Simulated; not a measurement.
**TiO: a line through an energy map**

One line of a two-coordinate grid on TiO (P-62m, No. 189; 6 atoms in the cell): c/a of the conventional cell at fixed volume is varied, at shift of O4 along [1 1 0] = −0.118 Å.

Method: DFT PBE+U, scalar-relativistic, plane waves, PAW.

41 further runs of the same task are left out: 1 for a known fault of the program, 40 set aside as unsound or not needed.

## Step 1: The system as given

The structure is hexagonal, space group P-62m (No. 189). The conventional cell has a = 5.064 Å, b = 5.064 Å, c = 2.910 Å, α = 90.00°, β = 90.00°, γ = 120.00°. Around Ti (site symmetry -6) lie 6 O at 2.14 Å. Around Ti (site symmetry -62m) lie 3 O at 1.98 Å. Around O (site symmetry m2m) lie 5 Ti at 1.98 to 2.14 Å.

Coordinates:

```
Ti O
1.0
     5.06450    0.00000    0.00000
    -2.53225    4.38598    0.00000
     0.00000    0.00000    2.91006
Ti O
3 3
Cartesian
  2.5322 1.4620 1.4550
  0.0000 2.9240 1.4550
  0.0000 0.0000 0.0000
  1.5432 2.6729 0.0000
  1.9781 0.0000 0.0000
  -0.9891 1.7131 0.0000
```

It goes back to an entry of the Materials Project, which need not be the stable form.

It is the result of an earlier relaxation at this level (volume 10.77 Å³/atom; gap on the mesh: none (metal)).

## Step 2: What is varied

Atoms count from 1 in the order of the input.

The energy is mapped over a free internal coordinate and the cell.

The axes are (1) shift of O4 along [1 1 0], its symmetry partners moved as symmetry demands (measured in the relaxed cell): 9 values from −0.237 Å; (2) c/a of the conventional cell at fixed volume: 9 values from 0.529 to 0.621.

Nothing else is relaxed (all other coordinates fixed). Energies count from the relaxed crystal. Points are written as (first, second).

## Step 3: Point (−0.118 Å, 0.529)

Input file input.yaml:

```yaml
crystal:
  lattice:
    - [5.2073390263, 0.0, 0.0]
    - [-2.6036695132, 4.5096878829, 0.0]
    - [0.0, 0.0, 2.7525994093]
  atoms:
    - { symbol: Ti, position: [0.6666666667, 0.3333333333, 0.5] }
    - { symbol: Ti, position: [0.3333333333, 0.6666666667, 0.5] }
    - { symbol: Ti, position: [0.0, 0.0, 0.0] }
    - { symbol: O, position: [0.5860195003, 0.5860195003, 0.0] }
    - { symbol: O, position: [0.4139804997, 0.0, 0.0] }
    - { symbol: O, position: [0.0, 0.4139804997, 0.0] }
basis:
  ecutwfc: 520.0
kpoints:
  mp_grid: { grid: [9, 9, 14] }
hamiltonian:
  xc: pbe
  pseudopotentials: { kind: paw, paw: { folder: soft_1 } }
  hubbard: { sites: [{ species: Ti, l: d, u_eff: 4.0 }] }
scf:
  occupations: { method: gaussian, width: 0.15 }
output:
  forces: true
  stress: true
  eigenvalues: true
```

Launch:

```
$ dft run input.yaml --threads 4 --pin off --max-ram 8192MiB --backend cpu --events-out ev --progress --plain --runs-dir out
```

The log of the run (excerpt; [...] marks lines left out):

```text
Warning: RAYON_NUM_THREADS=4 ignored (pool sized by the plan → 4); use --threads N
Ti: projections on atomic orbitals take those of the free atom [Ne] 3s2 3p6 3d2 4s2, of charge +0.00 (hamiltonian.pseudopotentials.projection_atoms); the dataset's partial waves leave at most 4.5e-7 of an orbital's norm unspanned inside its sphere
O: projections on atomic orbitals take those of the free atom [He] 2s2 2p4, of charge +0.00 (hamiltonian.pseudopotentials.projection_atoms); the dataset's partial waves leave at most 1.9e-8 of an orbital's norm unspanned inside its sphere
[...]
Pseudopotentials: kind: paw
Pseudopotential: Ti, paw, valence charge 12, recommended cutoff 420 eV (normal), <dir>
Pseudopotential: O, paw, valence charge 6, recommended cutoff 420 eV (normal), <dir>
Functional definition: PBE
[...]
Crystal: 6 atoms, lattice volume = 64.641 Å³
Basis set: ecut = 520 eV, 1727 PW (Γ), exchange–correlation on 80×80×48 points (8 copies of the dense FFT grid, shifted against one another)
Bands: 33, of which v1, the nominal top of the filled ones, is band 27 counted from 1 (26 counted from 0)
Symmetry: 12 space group operations
Space group: P-62m (ITA 189), of the structure as read, at distance tolerance 4.0e-5 Å
k-points: 96 of 1134 (time reversal used)
[...]
SCF iter   1: F=—  HF=-9197.906413 eV  |F-HF|=—  |Δ(HF+E_count)|=         —  Δρ=1.17e-1  dr2=1.89e1  ethr=3.10e-3  ⟨swp⟩=4.8  Hψ=10490  notcnv=0
[...]
SCF iter  11: F=-9197.324799 eV  HF=-9197.324799 eV  |F-HF|=5.20e-8  |Δ(HF+E_count)|=   1.11e-8  Δρ=8.33e-6  dr2=6.81e-8  ethr=1.85e-10  ⟨swp⟩=9.5  Hψ=13448  notcnv=0
[...]
SCF converged after 11 iterations
Free energy (F): -9197.324799 eV
[...]
E sigma→0 (E₀):  -9197.320655 eV
Entropy (-TS):   -0.008287 eV (-1.381 meV/atom)
Fermi energy:    15.550935 eV
[...]
--- Forces (eV/Å), atoms counted from 1 ---
  atom   1  Ti    -0.00000000     0.00000000     0.00000000
  atom   2  Ti     0.00000000    -0.00000000     0.00000000
  atom   3  Ti    -0.00000000     0.00000000     0.00000000
  atom   4  O      0.55902079     0.96825241     0.00000000
  atom   5  O     -1.11804158    -0.00000000     0.00000000
  atom   6  O      0.55902079    -0.96825241     0.00000000
[...]
--- Stress (GPa, compression-positive) ---
       -6.898361       0.000000       0.000000
        0.000000      -6.898361       0.000000
        0.000000       0.000000      15.752055
  P = ⅓ Tr σ = 0.6518 GPa (6.518 kbar)
--- Band table (eV; the first three rows and the last of 96) ---
[...]
Occupation matrices written to <dir>
```

It took 12 s on 4 threads of Arm Neoverse V1, shared host; peak memory 0.66 GiB.

That is 83 meV/atom from the zero.

## Step 4: Grid point (−0.118 Å, 0.540)

input.yaml, as its differences from that of step 3:

```diff
@@ -2,5 +2,5 @@
   lattice:
-    - [5.2073390263, 0.0, 0.0]
-    - [-2.6036695132, 4.5096878829, 0.0]
-    - [0.0, 0.0, 2.7525994093]
+    - [5.170114731, 0.0, 0.0]
+    - [-2.5850573655, 4.4774506975, 0.0]
+    - [0.0, 0.0, 2.7923789662]
   atoms:
```

Launch:

```
$ dft run input.yaml --threads 4 --pin off --max-ram 8192MiB --backend cpu --events-out ev --progress --plain --runs-dir out
```

The log of the run (excerpt; [...] marks lines left out):

```text
Warning: RAYON_NUM_THREADS=4 ignored (pool sized by the plan → 4); use --threads N
Ti: projections on atomic orbitals take those of the free atom [Ne] 3s2 3p6 3d2 4s2, of charge +0.00 (hamiltonian.pseudopotentials.projection_atoms); the dataset's partial waves leave at most 4.5e-7 of an orbital's norm unspanned inside its sphere
O: projections on atomic orbitals take those of the free atom [He] 2s2 2p4, of charge +0.00 (hamiltonian.pseudopotentials.projection_atoms); the dataset's partial waves leave at most 1.9e-8 of an orbital's norm unspanned inside its sphere
[...]
[... 4 set-up lines as earlier in the session ...]
[...]
Crystal: 6 atoms, lattice volume = 64.641 Å³
[...]
SCF iter  11: F=-9197.440181 eV  HF=-9197.440181 eV  |F-HF|=2.78e-8  |Δ(HF+E_count)|=  1.02e-10  Δρ=6.26e-6  dr2=3.85e-8  ethr=1.85e-10  ⟨swp⟩=9.6  Hψ=13268  notcnv=0
[...]
SCF converged after 11 iterations
Free energy (F): -9197.440181 eV
[...]
E sigma→0 (E₀):  -9197.436794 eV
Entropy (-TS):   -0.006775 eV (-1.129 meV/atom)
Fermi energy:    15.531664 eV
[...]
--- Forces (eV/Å), atoms counted from 1 ---
  atom   1  Ti     0.00000000    -0.00000000     0.00000000
  atom   2  Ti     0.00000000     0.00000000     0.00000000
  atom   3  Ti    -0.00000000    -0.00000000     0.00000000
  atom   4  O      0.56450771     0.97775603     0.00000000
  atom   5  O     -1.12901541     0.00000000     0.00000000
  atom   6  O      0.56450771    -0.97775603     0.00000000
[...]
--- Stress (GPa, compression-positive) ---
       -5.861947       0.000000       0.000000
        0.000000      -5.861947       0.000000
       -0.000000      -0.000000      11.348123
  P = ⅓ Tr σ = -0.1253 GPa (-1.253 kbar)
--- Band table (eV; the first three rows and the last of 96) ---
[...]
Occupation matrices written to <dir>
```

Wall time 12 s (4 threads of Arm Neoverse V1, shared host); peak memory 0.66 GiB.

Energy on the map's scale: 64 meV/atom.

## Step 5: Changed: scf.algorithm direct_min, ecutwfc left out

input.yaml, as its differences from that of step 4:

```diff
@@ -12,4 +12,2 @@
     - { symbol: O, position: [0.0, 0.4139804997, 0.0] }
-basis:
-  ecutwfc: 520.0
 kpoints:
@@ -22,5 +20,6 @@
   occupations: { method: gaussian, width: 0.15 }
+  algorithm: direct_min
 output:
   forces: true
+  eigenvalues: true
   stress: true
-  eigenvalues: true
```

Launch:

```
$ dft run input.yaml --threads 4 --pin off --max-ram 8192MiB --backend cpu --events-out ev --progress --plain --runs-dir out
```

The log of the run (excerpt; [...] marks lines left out):

```text
Warning: RAYON_NUM_THREADS=4 ignored (pool sized by the plan → 4); use --threads N
Ti: projections on atomic orbitals take those of the free atom [Ne] 3s2 3p6 3d2 4s2, of charge +0.00 (hamiltonian.pseudopotentials.projection_atoms); the dataset's partial waves leave at most 4.5e-7 of an orbital's norm unspanned inside its sphere
O: projections on atomic orbitals take those of the free atom [He] 2s2 2p4, of charge +0.00 (hamiltonian.pseudopotentials.projection_atoms); the dataset's partial waves leave at most 1.9e-8 of an orbital's norm unspanned inside its sphere
[...]
[... 4 set-up lines as earlier in the session ...]
[...]
davidson cushion auto → on  (block headroom 6 < Hubbard manifold empty extent 12; pin scf.eigensolver.cushion to override)
[...]
SCF converged after 8 iterations
Stability not checked: this state was not tested for a lower state beside it, because a direct minimisation reached the state, and no test of it is asked (direct_minimisation; see scf.lower_state_search)
Free energy (F): -9197.423655 eV
[...]
E sigma→0 (E₀):  -9197.420266 eV
Entropy (-TS):   -0.006778 eV (-1.130 meV/atom)
Fermi energy:    15.532184 eV
[...]
--- Forces (eV/Å), atoms counted from 1 ---
  atom   1  Ti     0.00000000    -0.00000000     0.00000000
  atom   2  Ti     0.00000000     0.00000000     0.00000000
  atom   3  Ti    -0.00000000     0.00000000     0.00000000
  atom   4  O      0.56427758     0.97735744     0.00000000
  atom   5  O     -1.12855516     0.00000000     0.00000000
  atom   6  O      0.56427758    -0.97735744     0.00000000
[...]
--- Stress (GPa, compression-positive) ---
       -5.824464       0.000000       0.000000
        0.000000      -5.824464       0.000000
       -0.000000      -0.000000      11.381713
  P = ⅓ Tr σ = -0.0891 GPa (-0.891 kbar)
--- Band table (eV; the first three rows and the last of 96) ---
[...]
Occupation matrices written to <dir>
```

Run time: 27 s. Hardware: 4 threads of Arm Neoverse V1, shared host; peak memory 0.79 GiB.

```
    run     ending  energy change  pressure (GPa)  gap (eV)  force (eV/Å)  cycles  time
 step 4  converged              0            -0.1      0.00          1.13      11  12 s
variant  converged  +2.8 meV/atom            -0.1      0.00          1.13       8  27 s
```

Changing the solver and cutoff moves the energy by +2.8 meV/atom. Cost: 8 SCF cycles against 11, 27 s against 12 s.

## Step 6: Grid point (−0.118 Å, 0.552)

input.yaml, as its differences from that of step 4:

```diff
@@ -2,5 +2,5 @@
   lattice:
-    - [5.170114731, 0.0, 0.0]
-    - [-2.5850573655, 4.4774506975, 0.0]
-    - [0.0, 0.0, 2.7923789662]
+    - [5.1339324956, 0.0, 0.0]
+    - [-2.5669662478, 4.4461159625, 0.0]
+    - [0.0, 0.0, 2.8318771646]
   atoms:
```

Launch:

```
$ dft run input.yaml --threads 4 --pin off --max-ram 8192MiB --backend cpu --events-out ev --progress --plain --runs-dir out
```

The log of the run (excerpt; [...] marks lines left out):

```text
[...]
SCF converged after 11 iterations
Free energy (F): -9197.522571 eV
[...]
E sigma→0 (E₀):  -9197.519470 eV
Entropy (-TS):   -0.006201 eV (-1.034 meV/atom)
Fermi energy:    15.513333 eV
[...]
--- Forces (eV/Å), atoms counted from 1 ---
  atom   1  Ti     0.00000000    -0.00000000     0.00000000
  atom   2  Ti     0.00000000     0.00000000     0.00000000
  atom   3  Ti    -0.00000000     0.00000000     0.00000000
  atom   4  O      0.56786318     0.98356788     0.00000000
  atom   5  O     -1.13572636     0.00000000     0.00000000
  atom   6  O      0.56786318    -0.98356788     0.00000000
[...]
--- Stress (GPa, compression-positive) ---
       -4.719352       0.000000       0.000000
        0.000000      -4.719352       0.000000
        0.000000       0.000000       7.159903
  P = ⅓ Tr σ = -0.7596 GPa (-7.596 kbar)
--- Band table (eV; the first three rows and the last of 96) ---
[...]
Occupation matrices written to <dir>
```

Run time: 12 s. Hardware: 4 threads of Arm Neoverse V1, shared host; peak memory 0.66 GiB.

That is 50 meV/atom from the zero.

[end of part 1 of 2]
